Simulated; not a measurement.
# InH3+ (doublet): PBE, r2SCAN, PBE0, B3LYP, wB97M-V, B2PLYP, RPA-PBE over vertical gaps between states and displaced geometries, def2-TZVPP

Aim: run InH3+ (doublet) with these functionals over vertical gaps between states and displaced geometries, and hold them against the top wave-function level at the same points.

The runs use an electronic-structure code, Gaussian basis; def2-TZVPP, all electrons in the functionals, frozen cores in the correlation of double hybrids and RPA.

The runs, in order: PBE, r2SCAN, PBE0, B3LYP, wB97M-V, B2PLYP, RPA-PBE, at charge 1, doublet; charge 1, quartet; displaced geometry v1; displaced geometry v2.

24 further runs of the same task are left out: 8 for a known fault of the program, 1 for a mislabelled method, 4 that didn't finish, 11 set aside as unsound or not needed.

**1. The geometry**

The geometry is a PBE0/def2-TZVP stationary point (not a proven minimum). No spin-orbit coupling is included. Elements past krypton take def2 core potentials.

4 atoms, charge 1, spin multiplicity 2.

Atoms are counted from 1 here; the program's logs count them from 0.

Bond lengths: In1–H3 1.669 Å, In1–H4 1.668 Å. Angles: H3–In1–H4 174.7°.

As a file:

```xyz
4
charge 1, multiplicity 2
In    0.0000   -0.0188    0.0006
H     0.0000    2.3330   -0.0684
H     0.0000   -0.1443   -1.6632
H     0.0000   -0.0483    1.6687
```

No dispersion term is added; wB97M-V holds VV10 nonlocal correlation. B3LYP takes the VWN-RPA correlation.

The geometry shown and the zero of energy belong to the point charge 1, doublet. The yardstick, UCCSDT(Q), and other wave-function levels (R restricted, U unrestricted, valence and pair active spaces) come from earlier runs.

**2. PBE, charge 1, doublet**

Input file in.yaml:

```yaml
crystal:
  periodic: [false, false, false]
  atoms:
    - {symbol: In, position_ang: [0.000000, -0.018790, 0.000553]}
    - {symbol: H, position_ang: [0.000000, 2.333049, -0.068435]}
    - {symbol: H, position_ang: [0.000000, -0.144290, -1.663229]}
    - {symbol: H, position_ang: [0.000000, -0.048336, 1.668675]}
basis:
  gaussian: {orbitals: def2-TZVPP}
total_charge: 1
magnetization: {spin_polarized: true, initial_magnetization: 1}
hamiltonian: {xc: {name: PBE}}
output: {orbitals: {seedname: orbitals}}
```

Started as:

```bash
dft run in.yaml --threads 1 --pin off --events-out ev --progress --plain --max-ram 2393MiB
```

The log of the run (excerpt; [...] marks lines left out):

```text
Functional definition: PBE
  name "PBE"
  cite "Perdew, Burke & Ernzerhof, Phys. Rev. Lett. 77, 3865 (1996) doi:10.1103/PhysRevLett.77.3865"
  parent pbe
[...]
565 factors; their error is unknown
[...]
mean field -5211.91188690 eV, -191.5342290828 hartree, gradient 1.3e-5 eV, S^2 0.751193; 0 other end points of the search recorded, 0 dependent functions left out
reference -5211.91192411 eV, -191.5342304504 hartree; 12, 11 occupied and 80, 81 virtual orbitals, 565 factors
Total energy: -5211.91192411 eV, -191.5342304504 hartree
```

Run time: 1.7 s. Hardware: 1 thread of Arm Neoverse V2, shared host.

From the report: ⟨S²⟩ of the determinant 0.751 (pure doublet: 0.75).

**3. PBE, charge 1, quartet**

Edit in.yaml of step 2 so:

```diff
@@ -10,3 +10,3 @@
 total_charge: 1
-magnetization: {spin_polarized: true, initial_magnetization: 1}
+magnetization: {spin_polarized: true, initial_magnetization: 3}
 hamiltonian: {xc: {name: PBE}}
```

Launched as before.

The log of the run (excerpt; [...] marks lines left out):

```text
Functional definition: PBE
  name "PBE"
  cite "Perdew, Burke & Ernzerhof, Phys. Rev. Lett. 77, 3865 (1996) doi:10.1103/PhysRevLett.77.3865"
  parent pbe
[...]
565 factors; their error is unknown
[...]
mean field -5206.26238736 eV, -191.3266138039 hartree, gradient 1.8e-6 eV, S^2 3.761558; 4 other end points of the search recorded, 0 dependent functions left out
reference -5206.26244608 eV, -191.3266159620 hartree; 13, 10 occupied and 79, 82 virtual orbitals, 565 factors
Total energy: -5206.26244608 eV, -191.3266159620 hartree
```

It took 9.5 s on 1 thread of Arm Neoverse V2, shared host.

From the report: ⟨S²⟩ of the determinant 3.762 (pure quartet: 3.75).

From charge 1, doublet: +5649.5 meV.

**4. PBE, displaced geometry v1**

Input file in.yaml:

```yaml
crystal:
  periodic: [false, false, false]
  atoms:
    - {symbol: In, position_ang: [0.000080, -0.018853, 0.001313]}
    - {symbol: H, position_ang: [-0.000753, 2.316843, -0.078828]}
    - {symbol: H, position_ang: [0.047211, -0.101186, -1.716235]}
    - {symbol: H, position_ang: [-0.055566, -0.068046, 1.645471]}
basis:
  gaussian: {orbitals: def2-TZVPP}
total_charge: 1
magnetization: {spin_polarized: true, initial_magnetization: 1}
hamiltonian: {xc: {name: PBE}}
output: {orbitals: {seedname: orbitals}}
```

Same command.

The log of the run (excerpt; [...] marks lines left out):

```text
Functional definition: PBE
  name "PBE"
  cite "Perdew, Burke & Ernzerhof, Phys. Rev. Lett. 77, 3865 (1996) doi:10.1103/PhysRevLett.77.3865"
  parent pbe
[...]
565 factors; their error is unknown
[...]
mean field -5211.89409102 eV, -191.5335750963 hartree, gradient 1.1e-5 eV, S^2 0.751301; 0 other end points of the search recorded, 0 dependent functions left out
reference -5211.89412833 eV, -191.5335764673 hartree; 12, 11 occupied and 80, 81 virtual orbitals, 565 factors
Total energy: -5211.89412833 eV, -191.5335764673 hartree
```

Wall time 1.7 s (1 thread of Arm Neoverse V2, shared host).

From the report: ⟨S²⟩ of the determinant 0.751 (pure doublet: 0.75).

From charge 1, doublet: +17.8 meV.

**5. PBE, displaced geometry v2**

Input file in.yaml:

```yaml
crystal:
  periodic: [false, false, false]
  atoms:
    - {symbol: In, position_ang: [0.002209, -0.017977, 0.000240]}
    - {symbol: H, position_ang: [-0.162665, 2.342235, -0.057155]}
    - {symbol: H, position_ang: [-0.086045, -0.167527, -1.660129]}
    - {symbol: H, position_ang: [-0.002936, -0.126843, 1.689989]}
basis:
  gaussian: {orbitals: def2-TZVPP}
total_charge: 1
magnetization: {spin_polarized: true, initial_magnetization: 1}
hamiltonian: {xc: {name: PBE}}
output: {orbitals: {seedname: orbitals}}
```

The command is unchanged.

The log of the run (excerpt; [...] marks lines left out):

```text
Functional definition: PBE
  name "PBE"
  cite "Perdew, Burke & Ernzerhof, Phys. Rev. Lett. 77, 3865 (1996) doi:10.1103/PhysRevLett.77.3865"
  parent pbe
[...]
565 factors; their error is unknown
[...]
mean field -5211.90375326 eV, -191.5339301770 hartree, gradient 1.8e-5 eV, S^2 0.751168; 0 other end points of the search recorded, 0 dependent functions left out
reference -5211.90379074 eV, -191.5339315543 hartree; 12, 11 occupied and 80, 81 virtual orbitals, 565 factors
Total energy: -5211.90379074 eV, -191.5339315543 hartree
```

It took 1.7 s on 1 thread of Arm Neoverse V2, shared host.

From the report: ⟨S²⟩ of the determinant 0.751 (pure doublet: 0.75).

From charge 1, doublet: +8.1 meV.

**6. r2SCAN, charge 1, doublet**

Input file in.yaml:

```yaml
crystal:
  periodic: [false, false, false]
  atoms:
    - {symbol: In, position_ang: [0.000000, -0.018790, 0.000553]}
    - {symbol: H, position_ang: [0.000000, 2.333049, -0.068435]}
    - {symbol: H, position_ang: [0.000000, -0.144290, -1.663229]}
    - {symbol: H, position_ang: [0.000000, -0.048336, 1.668675]}
basis:
  gaussian: {orbitals: def2-TZVPP}
total_charge: 1
magnetization: {spin_polarized: true, initial_magnetization: 1}
hamiltonian: {xc: {name: r2SCAN}}
```

Launched as before.

The log of the run (excerpt; [...] marks lines left out):

```text
Functional definition: r2SCAN
  name "r2SCAN"
  cite "Furness, Kaplan, Ning, Perdew & Sun, J. Phys. Chem. Lett. 11, 8208 (2020) doi:10.1021/acs.jpclett.0c02405"
  cite "Furness, Kaplan, Ning, Perdew & Sun, J. Phys. Chem. Lett. 11, 9248 (2020) doi:10.1021/acs.jpclett.0c03077"
  parent r2scan
[...]
565 factors; their error is unknown
[...]
mean field -5213.89778105 eV, -191.6072093468 hartree, gradient 2.4e-5 eV, S^2 0.752029; 0 other end points of the search recorded, 0 dependent functions left out
reference -5213.89779290 eV, -191.6072097823 hartree; 12, 11 occupied and 80, 81 virtual orbitals, 565 factors
Total energy: -5213.89779290 eV, -191.6072097823 hartree
```

Run time: 4 s. Hardware: 1 thread of Arm Neoverse V2, shared host.

From the report: ⟨S²⟩ of the determinant 0.752 (pure doublet: 0.75).

**7. r2SCAN, charge 1, quartet**

Edit in.yaml of step 6 so:

```diff
@@ -10,3 +10,4 @@
 total_charge: 1
-magnetization: {spin_polarized: true, initial_magnetization: 1}
+magnetization: {spin_polarized: true, initial_magnetization: 3}
 hamiltonian: {xc: {name: r2SCAN}}
+output: {forces: true}
```

Launched as before.

The log of the run:

```text
Functional definition: r2SCAN
  name "r2SCAN"
  cite "Furness, Kaplan, Ning, Perdew & Sun, J. Phys. Chem. Lett. 11, 8208 (2020) doi:10.1021/acs.jpclett.0c02405"
  cite "Furness, Kaplan, Ning, Perdew & Sun, J. Phys. Chem. Lett. 11, 9248 (2020) doi:10.1021/acs.jpclett.0c03077"
  parent r2scan
  parameter k0 = 0.174
  parameter k1 = 0.065
  parameter a1 = 4.9479
  exchange = r2scan_x(k0 = k0, k1 = k1, a1 = a1)
  correlation = r2scan_c
565 factors; their error is unknown
mean field evaluation 1: about -5207.7904 eV, gradient 5.8e0 eV
mean field evaluation 2: about -5207.8652 eV, gradient 6.9e0 eV
mean field evaluation 4: about -5208.1672 eV, gradient 1.9e0 eV
mean field evaluation 8: about -5208.2085 eV, gradient 1.2e-1 eV
mean field evaluation 16: about -5208.2085 eV, gradient 3.3e-3 eV
mean field evaluation 32: about -5208.2085 eV, gradient 9.4e-2 eV
mean field evaluation 64: about -5208.2085 eV, gradient 2.5e-6 eV
mean field -5208.23889830 eV, -191.3992492414 hartree, gradient 8.0e-6 eV, S^2 3.783702; 7 other end points of the search recorded, 0 dependent functions left out
the calculation of the forces begins
reference -5208.23891657 eV, -191.3992499128 hartree; 13, 10 occupied and 79, 82 virtual orbitals, 565 factors
WARN: the results are in doubt because the forces break the atoms' symmetry
Total energy: -5208.23891657 eV, -191.3992499128 hartree
Atom 0 at     0.000000    -0.018790     0.000553 Å, force     2.614004    -0.352380     0.008870 eV/Å
Atom 1 at     0.000000     2.333049    -0.068435 Å, force    -0.083412    -0.331718     0.009918 eV/Å
Atom 2 at     0.000000    -0.144290    -1.663229 Å, force    -1.265217     0.228308    -3.954634 eV/Å
Atom 3 at     0.000000    -0.048336     1.668675 Å, force    -1.265375     0.455790     3.935847 eV/Å
Dipole moment:    -0.295871     0.306942    -0.008960 e Å
In doubt: the forces break the atoms' symmetry
```

Wall time 21 s (1 thread of Arm Neoverse V2, shared host).

From the report: ⟨S²⟩ of the determinant 3.784 (pure quartet: 3.75). Mind the lines of doubt at the end of the log.

From charge 1, doublet: +5658.9 meV.

**8. r2SCAN, displaced geometry v1**

Input file in.yaml:

```yaml
crystal:
  periodic: [false, false, false]
  atoms:
    - {symbol: In, position_ang: [0.000080, -0.018853, 0.001313]}
    - {symbol: H, position_ang: [-0.000753, 2.316843, -0.078828]}
    - {symbol: H, position_ang: [0.047211, -0.101186, -1.716235]}
    - {symbol: H, position_ang: [-0.055566, -0.068046, 1.645471]}
basis:
  gaussian: {orbitals: def2-TZVPP}
total_charge: 1
magnetization: {spin_polarized: true, initial_magnetization: 1}
hamiltonian: {xc: {name: r2SCAN}}
output: {forces: true}
```

Same command.

The log of the run:

```text
Functional definition: r2SCAN
  name "r2SCAN"
  cite "Furness, Kaplan, Ning, Perdew & Sun, J. Phys. Chem. Lett. 11, 8208 (2020) doi:10.1021/acs.jpclett.0c02405"
  cite "Furness, Kaplan, Ning, Perdew & Sun, J. Phys. Chem. Lett. 11, 9248 (2020) doi:10.1021/acs.jpclett.0c03077"
  parent r2scan
  parameter k0 = 0.174
  parameter k1 = 0.065
  parameter a1 = 4.9479
  exchange = r2scan_x(k0 = k0, k1 = k1, a1 = a1)
  correlation = r2scan_c
565 factors; their error is unknown
mean field evaluation 1: about -5213.0409 eV, gradient 1.0e1 eV
mean field evaluation 2: about -5213.6510 eV, gradient 5.9e0 eV
mean field evaluation 4: about -5213.8817 eV, gradient 3.1e-1 eV
mean field evaluation 8: about -5213.8761 eV, gradient 1.6e-2 eV
mean field -5213.87610086 eV, -191.6064126145 hartree, gradient 8.7e-5 eV, S^2 0.752227; 0 other end points of the search recorded, 0 dependent functions left out
the calculation of the forces begins
reference -5213.87611272 eV, -191.6064130504 hartree; 12, 11 occupied and 80, 81 virtual orbitals, 565 factors
Total energy: -5213.87611272 eV, -191.6064130504 hartree
Atom 0 at     0.000080    -0.018853     0.001313 Å, force     0.013157     0.145403    -1.024211 eV/Å
Atom 1 at    -0.000753     2.316843    -0.078828 Å, force     0.000724    -0.124126     0.000337 eV/Å
Atom 2 at     0.047211    -0.101186    -1.716235 Å, force    -0.011917     0.014414     0.721523 eV/Å
Atom 3 at    -0.055566    -0.068046     1.645471 Å, force    -0.001964    -0.035691     0.302350 eV/Å
Dipole moment:     0.001306     0.187311    -0.002383 e Å
```

It took 3.9 s on 1 thread of Arm Neoverse V2, shared host.

From the report: ⟨S²⟩ of the determinant 0.752 (pure doublet: 0.75).

From charge 1, doublet: +21.7 meV.

**9. r2SCAN, displaced geometry v2**

Input file in.yaml:

```yaml
crystal:
  periodic: [false, false, false]
  atoms:
    - {symbol: In, position_ang: [0.002209, -0.017977, 0.000240]}
    - {symbol: H, position_ang: [-0.162665, 2.342235, -0.057155]}
    - {symbol: H, position_ang: [-0.086045, -0.167527, -1.660129]}
    - {symbol: H, position_ang: [-0.002936, -0.126843, 1.689989]}
basis:
  gaussian: {orbitals: def2-TZVPP}
total_charge: 1
magnetization: {spin_polarized: true, initial_magnetization: 1}
hamiltonian: {xc: {name: r2SCAN}}
```

Same command.

The log of the run (excerpt; [...] marks lines left out):

```text
Functional definition: r2SCAN
  name "r2SCAN"
  cite "Furness, Kaplan, Ning, Perdew & Sun, J. Phys. Chem. Lett. 11, 8208 (2020) doi:10.1021/acs.jpclett.0c02405"
  cite "Furness, Kaplan, Ning, Perdew & Sun, J. Phys. Chem. Lett. 11, 9248 (2020) doi:10.1021/acs.jpclett.0c03077"
  parent r2scan
[...]
565 factors; their error is unknown
[...]
mean field -5213.88215481 eV, -191.6066350931 hartree, gradient 4.6e-5 eV, S^2 0.751973; 0 other end points of the search recorded, 0 dependent functions left out
reference -5213.88216672 eV, -191.6066355307 hartree; 12, 11 occupied and 80, 81 virtual orbitals, 565 factors
Total energy: -5213.88216672 eV, -191.6066355307 hartree
```

Run time: 4 s. Hardware: 1 thread of Arm Neoverse V2, shared host.

From the report: ⟨S²⟩ of the determinant 0.752 (pure doublet: 0.75).

From charge 1, doublet: +15.6 meV.

**10. PBE0, charge 1, doublet**

Input file in.yaml:

```yaml
crystal:
  periodic: [false, false, false]
  atoms:
    - {symbol: In, position_ang: [0.000000, -0.018790, 0.000553]}
    - {symbol: H, position_ang: [0.000000, 2.333049, -0.068435]}
    - {symbol: H, position_ang: [0.000000, -0.144290, -1.663229]}
    - {symbol: H, position_ang: [0.000000, -0.048336, 1.668675]}
basis:
  gaussian: {orbitals: def2-TZVPP}
total_charge: 1
magnetization: {spin_polarized: true, initial_magnetization: 1}
hamiltonian: {xc: {name: PBE0}}
output: {orbitals: {seedname: orbitals}}
```

The command is unchanged.

The log of the run (excerpt; [...] marks lines left out):

```text
Functional definition: PBE0
  name "PBE0"
  cite "Adamo & Barone, J. Chem. Phys. 110, 6158 (1999) doi:10.1063/1.478522"
  cite "Perdew, Burke & Ernzerhof, Phys. Rev. Lett. 77, 3865 (1996) doi:10.1103/PhysRevLett.77.3865"
  parent pbe
[...]
658 factors; their error is unknown
[...]
mean field -5211.94031467 eV, -191.5352737842 hartree, gradient 8.2e-5 eV, S^2 0.751518; 0 other end points of the search recorded, 0 dependent functions left out
reference -5211.94034119 eV, -191.5352747587 hartree; 12, 11 occupied and 80, 81 virtual orbitals, 658 factors
Total energy: -5211.94034119 eV, -191.5352747587 hartree
```

Wall time 1.9 s (1 thread of Arm Neoverse V2, shared host).

From the report: ⟨S²⟩ of the determinant 0.752 (pure doublet: 0.75).

**11. PBE0, charge 1, quartet**

Edit in.yaml of step 10 so:

```diff
@@ -10,4 +10,4 @@
 total_charge: 1
-magnetization: {spin_polarized: true, initial_magnetization: 1}
+magnetization: {spin_polarized: true, initial_magnetization: 3}
 hamiltonian: {xc: {name: PBE0}}
-output: {orbitals: {seedname: orbitals}}
+output: {forces: true, orbitals: {seedname: orbitals}}
```

Same command.

The log of the run (excerpt; [...] marks lines left out):

```text
Functional definition: PBE0
  name "PBE0"
  cite "Adamo & Barone, J. Chem. Phys. 110, 6158 (1999) doi:10.1063/1.478522"
  cite "Perdew, Burke & Ernzerhof, Phys. Rev. Lett. 77, 3865 (1996) doi:10.1103/PhysRevLett.77.3865"
  parent pbe
[...]
658 factors; their error is unknown
[...]
mean field -5206.17299518 eV, -191.3233287020 hartree, gradient 2.0e-6 eV, S^2 3.770057; 7 other end points of the search recorded, 0 dependent functions left out
[...]
Total energy: -5206.17303834 eV, -191.3233302881 hartree
Atom 0 at     0.000000    -0.018790     0.000553 Å, force    -0.000000     0.760577    -0.022906 eV/Å
Atom 1 at     0.000000     2.333049    -0.068435 Å, force    -0.000000    -0.285136     0.008635 eV/Å
Atom 2 at     0.000000    -0.144290    -1.663229 Å, force     0.000000    -0.279866    -1.450481 eV/Å
Atom 3 at     0.000000    -0.048336     1.668675 Å, force     0.000000    -0.195574     1.464751 eV/Å
Dipole moment:     0.000000     0.162192    -0.004898 e Å
```

Wall time 12 s (1 thread of Arm Neoverse V2, shared host).

From the report: ⟨S²⟩ of the determinant 3.770 (pure quartet: 3.75).

From charge 1, doublet: +5767.3 meV.

The fields below are evaluated on a grid from the run's orbitals.

Frontier orbitals at PBE0/def2-TZVPP (alpha spin), with the share of their density that lies nearest to each atom:

```tsv
orbital	energy (eV)	lies on
HOMO-1	-15.83	H2 83 %; In1 7 %
HOMO	-10.01	In1 64 %; H3, H4 about 15 % each; H2 7 %
LUMO	-8.32	In1 48 %; H3, H4 about 25 % each
```

ELF in a plane through or near 4 of the atoms.

Ten even steps from '0' (0.00) to '9' (1.00):
```
0000000000000000000000000000
0000000000000000000000000000
0000000000000000000000000000
0000000000000000000000000000
0000000000000000000000000000
0000000121100000011110000000
0000036776411221146776200000
0000279999624554269999720000
0000489999637457369999840000
0000389999637667369999830000
0000025775212332135665200000
0000000000011111100000000000
0000000000157887500000000000
0000000001599999951000000000
0000000003999999983000000000
0000000002899999972000000000
0000000000057887510000000000
0000000000000000000000000000
0000000000000000000000000000
0000000000000000000000000000
```
The map spans 8.5 Å across and 8.8 Å up, centred on the molecule. Atoms in the plane (x, y in Å): In1 (0.0, 0.5), H2 (0.0, -1.8), H3 (-1.7, 0.6), H4 (1.7, 0.6).

On the surface of density 0.002 e/bohr³ the electrostatic potential runs from 4.82 to 8.56 V.

The spin density lies nearest to H2 31 %; H3, H4 about 23 % each; In1 23 %.

**12. PBE0, displaced geometry v1**

Input file in.yaml:

```yaml
crystal:
  periodic: [false, false, false]
  atoms:
    - {symbol: In, position_ang: [0.000080, -0.018853, 0.001313]}
    - {symbol: H, position_ang: [-0.000753, 2.316843, -0.078828]}
    - {symbol: H, position_ang: [0.047211, -0.101186, -1.716235]}
    - {symbol: H, position_ang: [-0.055566, -0.068046, 1.645471]}
basis:
  gaussian: {orbitals: def2-TZVPP}
total_charge: 1
magnetization: {spin_polarized: true, initial_magnetization: 1}
hamiltonian: {xc: {name: PBE0}}
output: {forces: true, orbitals: {seedname: orbitals}}
```

The command is unchanged.

The log of the run (excerpt; [...] marks lines left out):

```text
Functional definition: PBE0
  name "PBE0"
  cite "Adamo & Barone, J. Chem. Phys. 110, 6158 (1999) doi:10.1063/1.478522"
  cite "Perdew, Burke & Ernzerhof, Phys. Rev. Lett. 77, 3865 (1996) doi:10.1103/PhysRevLett.77.3865"
  parent pbe
[...]
658 factors; their error is unknown
[...]
mean field -5211.91724464 eV, -191.5344259761 hartree, gradient 3.1e-5 eV, S^2 0.751660; 0 other end points of the search recorded, 0 dependent functions left out
[...]
Total energy: -5211.91727116 eV, -191.5344269509 hartree
Atom 0 at     0.000080    -0.018853     0.001313 Å, force     0.014721     0.013372    -1.046303 eV/Å
Atom 1 at    -0.000753     2.316843    -0.078828 Å, force     0.000531     0.012764     0.000101 eV/Å
Atom 2 at     0.047211    -0.101186    -1.716235 Å, force    -0.011274     0.008962     0.690796 eV/Å
Atom 3 at    -0.055566    -0.068046     1.645471 Å, force    -0.003978    -0.035099     0.355406 eV/Å
Dipole moment:     0.001388     0.193980    -0.001807 e Å
```

It took 2.2 s on 1 thread of Arm Neoverse V2, shared host.

From the report: ⟨S²⟩ of the determinant 0.752 (pure doublet: 0.75).

From charge 1, doublet: +23.1 meV.

**13. PBE0, displaced geometry v2**

Input file in.yaml:

```yaml
crystal:
  periodic: [false, false, false]
  atoms:
    - {symbol: In, position_ang: [0.002209, -0.017977, 0.000240]}
    - {symbol: H, position_ang: [-0.162665, 2.342235, -0.057155]}
    - {symbol: H, position_ang: [-0.086045, -0.167527, -1.660129]}
    - {symbol: H, position_ang: [-0.002936, -0.126843, 1.689989]}
basis:
  gaussian: {orbitals: def2-TZVPP}
total_charge: 1
magnetization: {spin_polarized: true, initial_magnetization: 1}
hamiltonian: {xc: {name: PBE0}}
output: {orbitals: {seedname: orbitals}}
```

The command is unchanged.

The log of the run (excerpt; [...] marks lines left out):

```text
Functional definition: PBE0
  name "PBE0"
  cite "Adamo & Barone, J. Chem. Phys. 110, 6158 (1999) doi:10.1063/1.478522"
  cite "Perdew, Burke & Ernzerhof, Phys. Rev. Lett. 77, 3865 (1996) doi:10.1103/PhysRevLett.77.3865"
  parent pbe
[...]
658 factors; their error is unknown
[...]
mean field -5211.92795116 eV, -191.5348194334 hartree, gradient 2.8e-5 eV, S^2 0.751484; 0 other end points of the search recorded, 0 dependent functions left out
reference -5211.92797784 eV, -191.5348204140 hartree; 12, 11 occupied and 80, 81 virtual orbitals, 658 factors
Total energy: -5211.92797784 eV, -191.5348204140 hartree
```

Run time: 2 s. Hardware: 1 thread of Arm Neoverse V2, shared host.

From the report: ⟨S²⟩ of the determinant 0.751 (pure doublet: 0.75).

From charge 1, doublet: +12.4 meV.

[end of part 1 of 3]
